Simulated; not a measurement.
# LuF3: a trial structure relaxed, part 2 of 4

The task: take a trial cell of LuF3 to zero force and stress.

DFT PBE, scalar-relativistic, plane waves, PAW.

## (3) A loose first relaxation

Input file input.yaml:

```yaml
crystal:
  lattice:
    - [2.80640334, 0.0, 0.0]
    - [0.0, 4.14475959, 0.0]
    - [0.0, 0.0, 4.44953676]
  atoms:
    - { symbol: Lu, position: [0.0, 0.0, 0.002722] }
    - { symbol: F, position: [0.5, 0.5, 0.83088702] }
    - { symbol: F, position: [0.0, 0.5, 0.34909499] }
    - { symbol: F, position: [0.5, 0.0, 0.49729601] }
basis:
  ecutwfc: 420
kpoints:
  mp_grid: { grid: [6, 4, 4] }
hamiltonian:
  xc: pbe
scf:
  occupations: { method: gaussian, width: 0.1 }
  lower_state_search: "off"
output:
  forces: true
  stress: true
  eigenvalues: true
relax:
  adjacent_minimum: "off"
  f_tol: 0.04
  max_steps: 70
  cell: { stress_tol: 0.4 }
```

The run is started by

```console
$ dft run input.yaml --threads 1 --pin off --max-ram 2560MiB --backend cpu --events-out ev --progress --plain --runs-dir out
```

The log of the run:

```text
Warning: RAYON_NUM_THREADS=1 ignored (pool sized by the plan → 1); use --threads N
Engine: dft, aarch64-unknown-linux-gnu
Pseudopotentials: kind: paw
Pseudopotential: Lu, paw, valence charge 25, recommended cutoff 420 eV (normal), Lu.paw
Pseudopotential: F, paw, valence charge 7, recommended cutoff 420 eV (normal), F.paw
Functional definition: PBE
  parameter kappa = 0.804
  parameter beta = 0.06672455060314922
  exchange = pbe_x(kappa = kappa, mu = beta*pi^2/3)
  correlation = pbe_c(beta = beta)
Crystal: 4 atoms, lattice volume = 51.756 Å³
Basis set: ecut = 420 eV, 1007 PW (Γ), exchange–correlation on 40×60×60 points (8 copies of the dense FFT grid, shifted against one another)
Bands: 28, of which v1, the nominal top of the filled ones, is band 23 counted from 1 (22 counted from 0)
Symmetry: 4 space group operations
Space group: Pmm2 (ITA 25), of the structure as read, at distance tolerance 3.7e-5 Å
k-points: 36 of 96 (time reversal used)
Non-local potential: Lu, projectors of the file, l = 0: 3, l = 1: 2, l = 2: 2, l = 3: 3
Non-local potential: F, projectors of the file, l = 0: 2, l = 1: 2, l = 2: 1
PAW form: soft (Blöchl's): semilocal exchange-correlation on the pseudo side does not see the compensation charge
PAW one-centre angular grid: Lu, 590 points (default); XC on 64 Gauss nodes
PAW one-centre angular grid: F, 110 points (default); XC on 64 Gauss nodes
Initial density: superposition of atomic densities (neutral atoms: chi_scale 0, normalization atom), corrected by the library's trained network
Initial wavefunctions: pseudopotential atomic-orbital guess
Functional: x = pbe(κ = 0.804, μ = 0.2195149727645171), c = pbe(β = 0.06672455060314922)
SCF iter   1: F=—  HF=-17159.451364 eV  |F-HF|=—  |Δ(HF+E_count)|=         —  Δρ=8.51e-3  dr2=4.74e-2  ethr=1.77e-3  ⟨swp⟩=5.4  Hψ=5068  notcnv=0
preconditioner: auto → LDOS  [metal: Δε(μ)=0.018 eV  Ē_g=14.121 eV  σ=0.100 eV  W_gap=0.10  n_scr=14 (ndim 8)  ℏωp=34.2 eV  f_vac=0.019  D(μ)=1.83/eV (n_scr^D=10)  β→1.0]
SCF iter   2: F=—  HF=-17159.445643 eV  |F-HF|=—  |Δ(HF+E_count)|=   5.72e-3  Δρ=4.82e-3  dr2=7.96e-3  ethr=1.03e-4  ⟨swp⟩=2.8  Hψ=2346  notcnv=0  defer=27
SCF iter   3: F=—  HF=-17159.447729 eV  |F-HF|=—  |Δ(HF+E_count)|=   2.09e-3  Δρ=3.36e-3  dr2=6.33e-3  ethr=1.73e-5  ⟨swp⟩=3.0  Hψ=2414  notcnv=0  defer=27
SCF iter   4: F=—  HF=-17159.446509 eV  |F-HF|=—  |Δ(HF+E_count)|=   1.22e-3  Δρ=2.14e-3  dr2=2.48e-3  ethr=1.38e-5  ⟨swp⟩=2.0  Hψ=1648  notcnv=0
SCF iter   5: F=—  HF=-17159.446267 eV  |F-HF|=—  |Δ(HF+E_count)|=   2.42e-4  Δρ=7.77e-4  dr2=2.84e-4  ethr=5.40e-6  ⟨swp⟩=1.6  Hψ=1122  notcnv=0
SCF iter   6: F=—  HF=-17159.446301 eV  |F-HF|=—  |Δ(HF+E_count)|=   3.39e-5  Δρ=2.06e-4  dr2=1.28e-5  ethr=6.18e-7  ⟨swp⟩=2.2  Hψ=1679  notcnv=0
SCF iter   7: F=—  HF=-17159.446169 eV  |F-HF|=—  |Δ(HF+E_count)|=   1.32e-4  Δρ=8.86e-5  dr2=3.06e-6  ethr=2.79e-8  ⟨swp⟩=2.1  Hψ=1794  notcnv=0
SCF iter   8: F=—  HF=-17159.446169 eV  |F-HF|=—  |Δ(HF+E_count)|=   3.02e-7  Δρ=2.61e-5  dr2=1.98e-7  ethr=6.64e-9  ⟨swp⟩=2.5  Hψ=1825  notcnv=0
SCF iter   9: F=-17159.446169 eV  HF=-17159.446169 eV  |F-HF|=3.37e-8  |Δ(HF+E_count)|=   4.85e-8  Δρ=9.60e-6  dr2=1.91e-8  ethr=2.17e-10  ⟨swp⟩=10.7  Hψ=6336  notcnv=0
SCF 1 converged in 9 iterations: F = -17159.446169 eV  dr2 = 1.91e-8
relax step   1: F+E_penalty+E_count = -17159.44616950 eV  Δ(F+E_penalty+E_count) = +0.000e0 eV  max|allowed force component| = 2.544e0 eV/Å  Δτ_max = 0.0000 Å  P = -13.379 GPa  Ω = 51.756 Å³  (9 SCF iters, dr2 threshold 1.00e-7 eV, accepted)
Crystal: 4 atoms, lattice volume = 49.116 Å³
Basis set: ecut = 420 eV, 951 PW (Γ), exchange–correlation on 40×60×60 points (8 copies of the dense FFT grid, shifted against one another)
Initial density: handed on by an earlier stage of this run
Initial wavefunctions: those handed on with the density
iter 1 solved again at ethr=5.38e-4 eV; its pass at ethr=3.10e-3 eV (dr2=2.47e-1 eV) is discarded
SCF iter   1: F=—  HF=-17161.260687 eV  |F-HF|=—  |Δ(HF+E_count)|=         —  Δρ=3.10e-2  dr2=2.48e-1  ethr=5.38e-4  ⟨swp⟩=2.0  Hψ=7979  notcnv=0
preconditioner: auto → Resta (q_TF=auto, 2.699 Å⁻¹)  ε∞=6.6  [insulator: Δε(μ)=0.819 eV  Ē_g=14.815 eV  σ=0.100 eV  W_gap=1.00  n_scr=18 (ndim 8)  ℏωp=35.1 eV  f_vac=0.028  D(μ)=0.00/eV (n_scr^D=0)  ε∞_Penn≈6.6]
SCF iter   2: F=—  HF=-17161.196080 eV  |F-HF|=—  |Δ(HF+E_count)|=   6.46e-2  Δρ=1.49e-2  dr2=5.72e-2  ethr=5.38e-4  ⟨swp⟩=3.4  Hψ=2026  notcnv=0
SCF iter   3: F=—  HF=-17161.182350 eV  |F-HF|=—  |Δ(HF+E_count)|=   1.37e-2  Δρ=5.43e-3  dr2=1.45e-2  ethr=1.24e-4  ⟨swp⟩=3.4  Hψ=2561  notcnv=0  defer=35
SCF iter   4: F=—  HF=-17161.179102 eV  |F-HF|=—  |Δ(HF+E_count)|=   3.25e-3  Δρ=2.61e-3  dr2=2.68e-3  ethr=3.16e-5  ⟨swp⟩=3.1  Hψ=2899  notcnv=0  defer=35
SCF iter   5: F=—  HF=-17161.178771 eV  |F-HF|=—  |Δ(HF+E_count)|=   3.31e-4  Δρ=1.40e-3  dr2=6.49e-4  ethr=5.82e-6  ⟨swp⟩=3.3  Hψ=2676  notcnv=0  defer=34
SCF iter   6: F=—  HF=-17161.178404 eV  |F-HF|=—  |Δ(HF+E_count)|=   3.68e-4  Δρ=4.95e-4  dr2=1.14e-4  ethr=1.41e-6  ⟨swp⟩=3.1  Hψ=2444  notcnv=0  defer=34
SCF iter   7: F=—  HF=-17161.178383 eV  |F-HF|=—  |Δ(HF+E_count)|=   2.10e-5  Δρ=3.02e-4  dr2=2.89e-5  ethr=2.47e-7  ⟨swp⟩=3.4  Hψ=2507  notcnv=0  defer=34
SCF iter   8: F=—  HF=-17161.178380 eV  |F-HF|=—  |Δ(HF+E_count)|=   2.32e-6  Δρ=1.09e-4  dr2=3.42e-6  ethr=6.29e-8  ⟨swp⟩=2.1  Hψ=1729  notcnv=0  defer=34
SCF iter   9: F=—  HF=-17161.178381 eV  |F-HF|=—  |Δ(HF+E_count)|=   4.36e-8  Δρ=4.12e-5  dr2=7.55e-7  ethr=7.43e-9  ⟨swp⟩=3.2  Hψ=2398  notcnv=0  defer=34
SCF iter  10: F=-17161.178381 eV  HF=-17161.178381 eV  |F-HF|=2.83e-8  |Δ(HF+E_count)|=   2.90e-7  Δρ=1.55e-5  dr2=7.68e-8  ethr=8.70e-10  ⟨swp⟩=14.9  Hψ=7239  notcnv=0
SCF 2 converged in 10 iterations: F = -17161.178381 eV  dr2 = 7.68e-8
relax step   2: F+E_penalty+E_count = -17161.17838078 eV  Δ(F+E_penalty+E_count) = -1.732e0 eV  max|allowed force component| = 1.568e0 eV/Å  Δτ_max = 0.1331 Å  P = -10.230 GPa  Ω = 49.116 Å³  energy of the carried Pulay correction = +1.265e-2 eV  (10 SCF iters, dr2 threshold 4.00e-7 eV, accepted)
Crystal: 4 atoms, lattice volume = 46.619 Å³
Basis set: ecut = 420 eV, 911 PW (Γ), exchange–correlation on 40×60×60 points (8 copies of the dense FFT grid, shifted against one another)
iter 1 solved again at ethr=6.13e-4 eV; its pass at ethr=3.10e-3 eV (dr2=2.82e-1 eV) is discarded
SCF iter   1: F=—  HF=-17162.313666 eV  |F-HF|=—  |Δ(HF+E_count)|=         —  Δρ=2.65e-2  dr2=2.83e-1  ethr=6.13e-4  ⟨swp⟩=1.9  Hψ=7782  notcnv=0
preconditioner: auto → Resta (q_TF=auto, 2.722 Å⁻¹)  ε∞=6.5  [insulator: Δε(μ)=1.492 eV  Ē_g=15.383 eV  σ=0.100 eV  W_gap=1.00  n_scr=18 (ndim 8)  ℏωp=36.1 eV  f_vac=0.038  D(μ)=0.00/eV (n_scr^D=0)  ε∞_Penn≈6.5]
SCF iter   2: F=—  HF=-17162.233977 eV  |F-HF|=—  |Δ(HF+E_count)|=   7.97e-2  Δρ=1.16e-2  dr2=5.81e-2  ethr=6.13e-4  ⟨swp⟩=4.1  Hψ=2134  notcnv=0
SCF iter   3: F=—  HF=-17162.222084 eV  |F-HF|=—  |Δ(HF+E_count)|=   1.19e-2  Δρ=5.87e-3  dr2=1.16e-2  ethr=1.26e-4  ⟨swp⟩=4.1  Hψ=3031  notcnv=0  defer=36
SCF iter   4: F=—  HF=-17162.217770 eV  |F-HF|=—  |Δ(HF+E_count)|=   4.31e-3  Δρ=4.29e-3  dr2=4.19e-3  ethr=2.53e-5  ⟨swp⟩=3.0  Hψ=2883  notcnv=0  defer=36
SCF iter   5: F=—  HF=-17162.217714 eV  |F-HF|=—  |Δ(HF+E_count)|=   5.62e-5  Δρ=1.40e-3  dr2=9.41e-4  ethr=9.11e-6  ⟨swp⟩=3.8  Hψ=2765  notcnv=0  defer=36
SCF iter   6: F=—  HF=-17162.217515 eV  |F-HF|=—  |Δ(HF+E_count)|=   1.98e-4  Δρ=7.30e-4  dr2=2.12e-4  ethr=2.05e-6  ⟨swp⟩=2.8  Hψ=2332  notcnv=0  defer=36
SCF iter   7: F=—  HF=-17162.217772 eV  |F-HF|=—  |Δ(HF+E_count)|=   2.56e-4  Δρ=1.79e-4  dr2=1.41e-5  ethr=4.61e-7  ⟨swp⟩=3.1  Hψ=2464  notcnv=0  defer=36
SCF iter   8: F=—  HF=-17162.217778 eV  |F-HF|=—  |Δ(HF+E_count)|=   6.77e-6  Δρ=4.95e-5  dr2=1.17e-6  ethr=3.06e-8  ⟨swp⟩=2.4  Hψ=2004  notcnv=0  defer=36
SCF iter   9: F=—  HF=-17162.217779 eV  |F-HF|=—  |Δ(HF+E_count)|=   7.58e-7  Δρ=5.10e-5  dr2=6.68e-7  ethr=8.70e-10  ⟨swp⟩=15.6  Hψ=7828  notcnv=0
SCF iter  10: F=-17162.217779 eV  HF=-17162.217779 eV  |F-HF|=1.22e-8  |Δ(HF+E_count)|=   1.41e-7  Δρ=1.29e-5  dr2=4.70e-8  ethr=8.70e-10  ⟨swp⟩=8.7  Hψ=6278  notcnv=0
SCF 3 converged in 10 iterations: F = -17162.217779 eV  dr2 = 4.70e-8
relax step   3: F+E_penalty+E_count = -17162.21777898 eV  Δ(F+E_penalty+E_count) = -1.039e0 eV  max|allowed force component| = 9.472e-1 eV/Å  Δτ_max = 0.0854 Å  P = -1.666 GPa  Ω = 46.619 Å³  energy of the carried Pulay correction = +2.525e-2 eV  (10 SCF iters, dr2 threshold 4.00e-7 eV, accepted)
[... from here on, the SCF cycles and remarks between the steps are left out ...]
relax step   4: F+E_penalty+E_count = -17162.72318106 eV  Δ(F+E_penalty+E_count) = -5.054e-1 eV  max|allowed force component| = 1.055e0 eV/Å  Δτ_max = 0.1147 Å  P = +4.285 GPa  Ω = 45.876 Å³  energy of the carried Pulay correction = +2.912e-2 eV  (9 SCF iters, dr2 threshold 4.00e-7 eV, accepted)
relax step   5: F+E_penalty+E_count = -17163.00096018 eV  Δ(F+E_penalty+E_count) = -2.778e-1 eV  max|allowed force component| = 7.671e-1 eV/Å  Δτ_max = 0.1678 Å  P = +1.284 GPa  Ω = 46.771 Å³  energy of the carried Pulay correction = +2.446e-2 eV  (9 SCF iters, dr2 threshold 4.00e-7 eV, accepted)
relax step   6: F+E_penalty+E_count = -17163.10273028 eV  Δ(F+E_penalty+E_count) = -1.018e-1 eV  max|allowed force component| = 2.377e-1 eV/Å  Δτ_max = 0.1857 Å  P = +0.536 GPa  Ω = 47.608 Å³  energy of the carried Pulay correction = +2.018e-2 eV  (9 SCF iters, dr2 threshold 4.00e-7 eV, accepted)
relax step   7: F+E_penalty+E_count = -17163.11838778 eV  Δ(F+E_penalty+E_count) = -1.566e-2 eV  max|allowed force component| = 6.623e-2 eV/Å  Δτ_max = 0.0421 Å  P = +1.356 GPa  Ω = 48.544 Å³  energy of the carried Pulay correction = +1.548e-2 eV  (8 SCF iters, dr2 threshold 4.00e-7 eV, accepted)
relax step   8: F+E_penalty+E_count = -17163.12629788 eV  Δ(F+E_penalty+E_count) = -7.910e-3 eV  max|allowed force component| = 5.912e-2 eV/Å  Δτ_max = 0.0666 Å  P = -0.093 GPa  Ω = 51.526 Å³  energy of the carried Pulay correction = +1.080e-3 eV  (9 SCF iters, dr2 threshold 4.00e-7 eV, accepted)
relax step   9: F+E_penalty+E_count = -17163.12512981 eV  Δ(F+E_penalty+E_count) = +1.168e-3 eV  max|allowed force component| = 1.150e-1 eV/Å  Δτ_max = 0.0207 Å  P = +0.141 GPa  Ω = 51.634 Å³  energy of the carried Pulay correction = +5.742e-4 eV  (7 SCF iters, dr2 threshold 4.00e-7 eV, rejected (line search))
relax step  10: F+E_penalty+E_count = -17163.12641014 eV  Δ(F+E_penalty+E_count) = -1.123e-4 eV  max|allowed force component| = 1.008e-2 eV/Å  Δτ_max = 0.0072 Å  P = -0.011 GPa  Ω = 51.633 Å³  energy of the carried Pulay correction = +5.789e-4 eV  (9 SCF iters, accepted)
relax step  11: F+E_penalty+E_count = -17163.33119516 eV  Δ(F+E_penalty+E_count) = -2.048e-1 eV  max|allowed force component| = 3.528e-2 eV/Å  Δτ_max = 0.0000 Å  P = +4.434 GPa  Ω = 51.633 Å³  stress off target by 1.17e1 GPa  SCF on the basis re-selected at this cell (its energy is not comparable with the rows above)  (9 SCF iters)
relax step  12: F+E_penalty+E_count = -17163.39003210 eV  Δ(F+E_penalty+E_count) = -5.884e-2 eV  max|allowed force component| = 3.901e-2 eV/Å  Δτ_max = 0.0396 Å  P = +2.373 GPa  Ω = 53.380 Å³  energy of the carried Pulay correction = -8.120e-3 eV  (9 SCF iters, dr2 threshold 4.00e-7 eV, accepted)
relax step  13: F+E_penalty+E_count = -17163.41510299 eV  Δ(F+E_penalty+E_count) = -2.507e-2 eV  max|allowed force component| = 9.997e-2 eV/Å  Δτ_max = 0.0592 Å  P = +0.461 GPa  Ω = 55.286 Å³  energy of the carried Pulay correction = -1.671e-2 eV  (10 SCF iters, dr2 threshold 4.00e-7 eV, accepted)
relax step  14: F+E_penalty+E_count = -17163.41575797 eV  Δ(F+E_penalty+E_count) = -6.550e-4 eV  max|allowed force component| = 2.009e-2 eV/Å  Δτ_max = 0.0130 Å  P = +0.052 GPa  Ω = 55.414 Å³  energy of the carried Pulay correction = -1.726e-2 eV  (6 SCF iters, dr2 threshold 4.00e-7 eV, accepted)
relax step  15: F+E_penalty+E_count = -17163.44870557 eV  Δ(F+E_penalty+E_count) = -3.295e-2 eV  max|allowed force component| = 2.571e-2 eV/Å  Δτ_max = 0.0000 Å  P = +1.117 GPa  Ω = 55.414 Å³  stress off target by 1.73e0 GPa  SCF on the basis re-selected at this cell (its energy is not comparable with the rows above)  (7 SCF iters)
relax step  16: F+E_penalty+E_count = -17163.44927671 eV  Δ(F+E_penalty+E_count) = -5.711e-4 eV  max|allowed force component| = 2.725e-2 eV/Å  Δτ_max = 0.0203 Å  P = +0.362 GPa  Ω = 56.760 Å³  energy of the carried Pulay correction = -6.576e-3 eV  (9 SCF iters, dr2 threshold 4.00e-7 eV, accepted)
relax step  17: F+E_penalty+E_count = -17163.44351172 eV  Δ(F+E_penalty+E_count) = +5.765e-3 eV  max|allowed force component| = 2.682e-2 eV/Å  Δτ_max = 0.0167 Å  P = -0.105 GPa  Ω = 58.149 Å³  energy of the carried Pulay correction = -1.487e-2 eV  (9 SCF iters, dr2 threshold 4.00e-7 eV, accepted)
relax step  18: F+E_penalty+E_count = -17163.46138745 eV  Δ(F+E_penalty+E_count) = -1.788e-2 eV  max|allowed force component| = 2.758e-2 eV/Å  Δτ_max = 0.0000 Å  P = +0.102 GPa  Ω = 58.149 Å³  stress off target by 4.85e-1 GPa  SCF on the basis re-selected at this cell (its energy is not comparable with the rows above)  (7 SCF iters)
relax step  19: F+E_penalty+E_count = -17163.45849020 eV  Δ(F+E_penalty+E_count) = +2.897e-3 eV  max|allowed force component| = 7.547e-3 eV/Å  Δτ_max = 0.0149 Å  P = +0.005 GPa  Ω = 59.304 Å³  energy of the carried Pulay correction = -5.381e-3 eV  (9 SCF iters, dr2 threshold 4.00e-7 eV, accepted)
iter 1 solved again at ethr=4.63e-7 eV; its pass at ethr=3.10e-3 eV (dr2=2.13e-4 eV) is discarded
SCF iter   1: F=—  HF=-17163.464062 eV  |F-HF|=—  |Δ(HF+E_count)|=         —  Δρ=2.85e-4  dr2=6.66e-6  ethr=4.63e-7  ⟨swp⟩=4.0  Hψ=8717  notcnv=0
preconditioner: auto → Resta (q_TF=auto, 2.615 Å⁻¹)  ε∞=5.2  [insulator: Δε(μ)=4.689 eV  Ē_g=15.526 eV  σ=0.100 eV  W_gap=1.00  n_scr=18 (ndim 8)  ℏωp=32.0 eV  f_vac=0.248  D(μ)=0.00/eV (n_scr^D=0)  ε∞_Penn≈5.2]
SCF iter   2: F=—  HF=-17163.464513 eV  |F-HF|=—  |Δ(HF+E_count)|=   4.50e-4  Δρ=1.29e-4  dr2=1.81e-6  ethr=1.45e-8  ⟨swp⟩=2.1  Hψ=1828  notcnv=0
SCF iter   3: F=—  HF=-17163.464531 eV  |F-HF|=—  |Δ(HF+E_count)|=   1.85e-5  Δρ=5.46e-5  dr2=2.30e-7  ethr=3.94e-9  ⟨swp⟩=2.1  Hψ=1773  notcnv=0
SCF iter   4: F=—  HF=-17163.464534 eV  |F-HF|=—  |Δ(HF+E_count)|=   2.78e-6  Δρ=9.47e-6  dr2=2.23e-8  ethr=5.00e-10  ⟨swp⟩=3.8  Hψ=2596  notcnv=0
SCF iter   5: F=-17163.464534 eV  HF=-17163.464534 eV  |F-HF|=4.16e-9  |Δ(HF+E_count)|=   5.37e-8  Δρ=2.44e-6  dr2=2.53e-9  ethr=5.57e-12  ⟨swp⟩=6.4  Hψ=7387  notcnv=0
SCF 20 converged in 5 iterations: F = -17163.464534 eV  dr2 = 2.53e-9
relax step  20: F+E_penalty+E_count = -17163.46453411 eV  Δ(F+E_penalty+E_count) = -6.044e-3 eV  max|allowed force component| = 7.520e-3 eV/Å  Δτ_max = 0.0000 Å  P = +0.070 GPa  Ω = 59.304 Å³  stress off target by 3.79e-1 GPa  SCF on the basis re-selected at this cell (its energy is not comparable with the rows above)  (5 SCF iters)
basis re-selected at this cell: Δ(F+E_penalty+E_count) = -6.044e-3 eV, ΔP = +0.065 GPa vs the last step (what re-selecting the basis moved, of the pressure what is left beyond the Pulay correction that the steps carried, after the strain that the cell walked since its last selection, with what the two solves' SCF thresholds leave and, on support functions, any second-order correction that the steps lacked; it is no measure of the basis error at this ecutwfc). This SCF's stress stands 3.79e-1 GPa from its target on what of the cell is left free (relax.cell.stress_tol is 4.00e-1 GPa) and its largest allowed force component is 7.52e-3 eV/Å (relax.f_tol is 4.00e-2 eV/Å): within both
SCF converged after 5 iterations
Free energy (F): -17163.464534 eV
Harris-Foulkes:  -17163.464534 eV  (|F-HF|=4.16e-9)
Internal energy: -17163.464534 eV  (E = F + TS)
E sigma→0 (E₀):  -17163.464534 eV
Fermi energy:    7.439615 eV
--- Per-component energies (eV) ---
  E_band       = -201.654410
  E_kinetic    = 1036.162921
  E_local      = -9664.548556  (includes V_loc(G=0)·N_el)
  E_nonlocal   = 797.472208
  E_hartree    = 4018.864218
  E_xc         = -457.855174
  E_vxc        = -565.417768  (∫ρ·V_xc dr)
  E_paw        = -7974.980480  (= ΣΔE_a)
  E_vpaw       = 156.937837  (= ΣTr[D̂ρ^β])
  E_aug_tail   = 0.006283  (compensation charges beyond the density's cutoff)
  E_ewald      = -4918.585955
  E_smearing   = -0.000000  (= −TS)
  E_closure    = -0.000000  (closes the sum)
  Σ components = -17163.464534   (vs F -17163.464534, Δ=0.00e0)
--- Forces (eV/Å), atoms counted from 1 ---
  atom   1  Lu     0.00000000     0.00000000    -0.00142792
  atom   2  F      0.00000000     0.00000000     0.00313291
  atom   3  F      0.00000000     0.00000000    -0.00754366
  atom   4  F      0.00000000     0.00000000     0.00574521
  max |Σ_I F_I| component: 9.34e-5 eV/Å
--- Stress (GPa, compression-positive) ---
       -0.103395       0.000000       0.000000
        0.000000      -0.066645       0.000000
        0.000000       0.000000       0.379307
  P = ⅓ Tr σ = 0.0698 GPa (0.698 kbar)
--- Band table (eV; the first three rows and the last of 36) ---
  k-point 0: bands = ["-48.2342", "-19.5550", "-18.8594", "-18.8594", "-15.5788", "-15.2099", "-14.6561", "1.5838", "1.7579", "1.7611", "2.6486", "2.8185", "2.8191", "3.1556", "3.1820", "3.2281", "3.2284", "3.3550", "3.6474", "3.6493", "4.5334", "4.6144", "4.6148", "9.7828", "12.5910", "12.7674", "13.2338", "15.0936"]
  k-point 1: bands = ["-48.2342", "-19.5630", "-18.8591", "-18.8591", "-15.5415", "-15.2094", "-14.6875", "1.7053", "1.7420", "1.7453", "2.6346", "2.8377", "2.8386", "3.1633", "3.1819", "3.2229", "3.2232", "3.3386", "3.6510", "3.6530", "4.2550", "4.5955", "4.5957", "10.3537", "12.7324", "12.9367", "13.2430", "15.1741"]
  k-point 2: bands = ["-48.2342", "-19.5710", "-18.8588", "-18.8588", "-15.5015", "-15.2088", "-14.7217", "1.7260", "1.7295", "1.8479", "2.6197", "2.8569", "2.8581", "3.1791", "3.1818", "3.2175", "3.2177", "3.3229", "3.6547", "3.6568", "3.9620", "4.5766", "4.5767", "11.1243", "12.8476", "13.1131", "13.2522", "15.2073"]
  k-point 35: bands = ["-48.2157", "-19.6094", "-19.6070", "-19.0713", "-14.8601", "-14.7502", "-14.7467", "1.2295", "1.4080", "2.4339", "2.4373", "2.4523", "3.0824", "3.0838", "3.1826", "3.1830", "3.1979", "3.2444", "3.9189", "3.9252", "4.1393", "4.4927", "5.0938", "12.7736", "12.8790", "12.8816", "12.9318", "14.6559"]
--- Relaxed structure (16 steps of the walk, 15 accepted, 4 SCFs on fresh bases) ---
  F+E_penalty+E_count = -17163.46453411 eV   max|allowed force component| = 7.520e-3 eV/Å   (the final SCF, on the basis selected at the relaxed cell)
  cell:  # Å, volume = 59.3042 Å³
    - [3.5497707441391326, 0.0, 0.0]
    - [0.0, 3.547445566474295, 0.0]
    - [0.0, 0.0, 4.709442401563437]
  atoms:
    - { symbol: Lu, position: [0.0, 0.0, 0.09809488263371036] }
    - { symbol: F, position: [0.5, 0.5, 0.9052304261589876] }
    - { symbol: F, position: [0.0, 0.5, 0.3387252145515607] }
    - { symbol: F, position: [0.5, 0.0, 0.3379494966557416] }
```

Run time: 4.7 min. Hardware: 1 thread of Arm Neoverse N1, shared host; peak memory 0.37 GiB.

The steps of the relaxation:

```
step  energy from step 1 (eV/cell)  largest force component (eV/Å)  pressure (GPa)  volume (Å³)
   1                        0.0000                          2.5444          -13.38        51.76
   2                       -1.7322                          1.5684          -10.23        49.12
   3                       -2.7716                          0.9472           -1.67        46.62
   4                       -3.2770                          1.0546            4.29        45.88
   5                       -3.5548                          0.7671            1.28        46.77
   6                       -3.6566                          0.2377            0.54        47.61
   7                       -3.6722                          0.0662            1.36        48.54
   8                       -3.6801                          0.0591           -0.09        51.53
   9                       -3.6790                          0.1150            0.14        51.63
  10                       -3.6802                          0.0101           -0.01        51.63
  11                       -3.8850                          0.0353            4.43        51.63
  12                       -3.9439                          0.0390            2.37        53.38
  13                       -3.9689                          0.1000            0.46        55.29
  14                       -3.9696                          0.0201            0.05        55.41
  15                       -4.0025                          0.0257            1.12        55.41
  16                       -4.0031                          0.0272            0.36        56.76
  17                       -3.9973                          0.0268           -0.10        58.15
  18                       -4.0152                          0.0276            0.10        58.15
  19                       -4.0123                          0.0075            0.01        59.30
  20                       -4.0184                          0.0075            0.07        59.30
```

Step 1 is the start. Steps 11, 15, 18, 20 each repeat the geometry before them on a plane-wave basis chosen anew, so the energy can jump there without any move. Step 9 was tried and not accepted. The walk judges its steps with a correction for the finite basis (Pulay term) that this column leaves out, so accepted steps can climb here and lower ones be refused.

|  | before | after | change |
| --- | --- | --- | --- |
| a (Å) | 2.806 | 3.550 | +26.5 % |
| b (Å) | 4.145 | 3.547 | -14.4 % |
| c (Å) | 4.450 | 4.709 | +5.8 % |
| volume (Å³/atom) | 12.94 | 14.83 | +14.6 % |
| shortest distance (Å) | 2.549 | 2.104 | -17.5 % |
| space group (0.01 Å) | Pmm2 | P4mm | changed |

The end holds layers, chains or molecules that no bond joins, and this functional has no dispersion term, so the space between them comes out too large.

The run keeps the 4 symmetry operations of the start, so it could not have lowered the symmetry.

(Continued in part 3 of 4.)
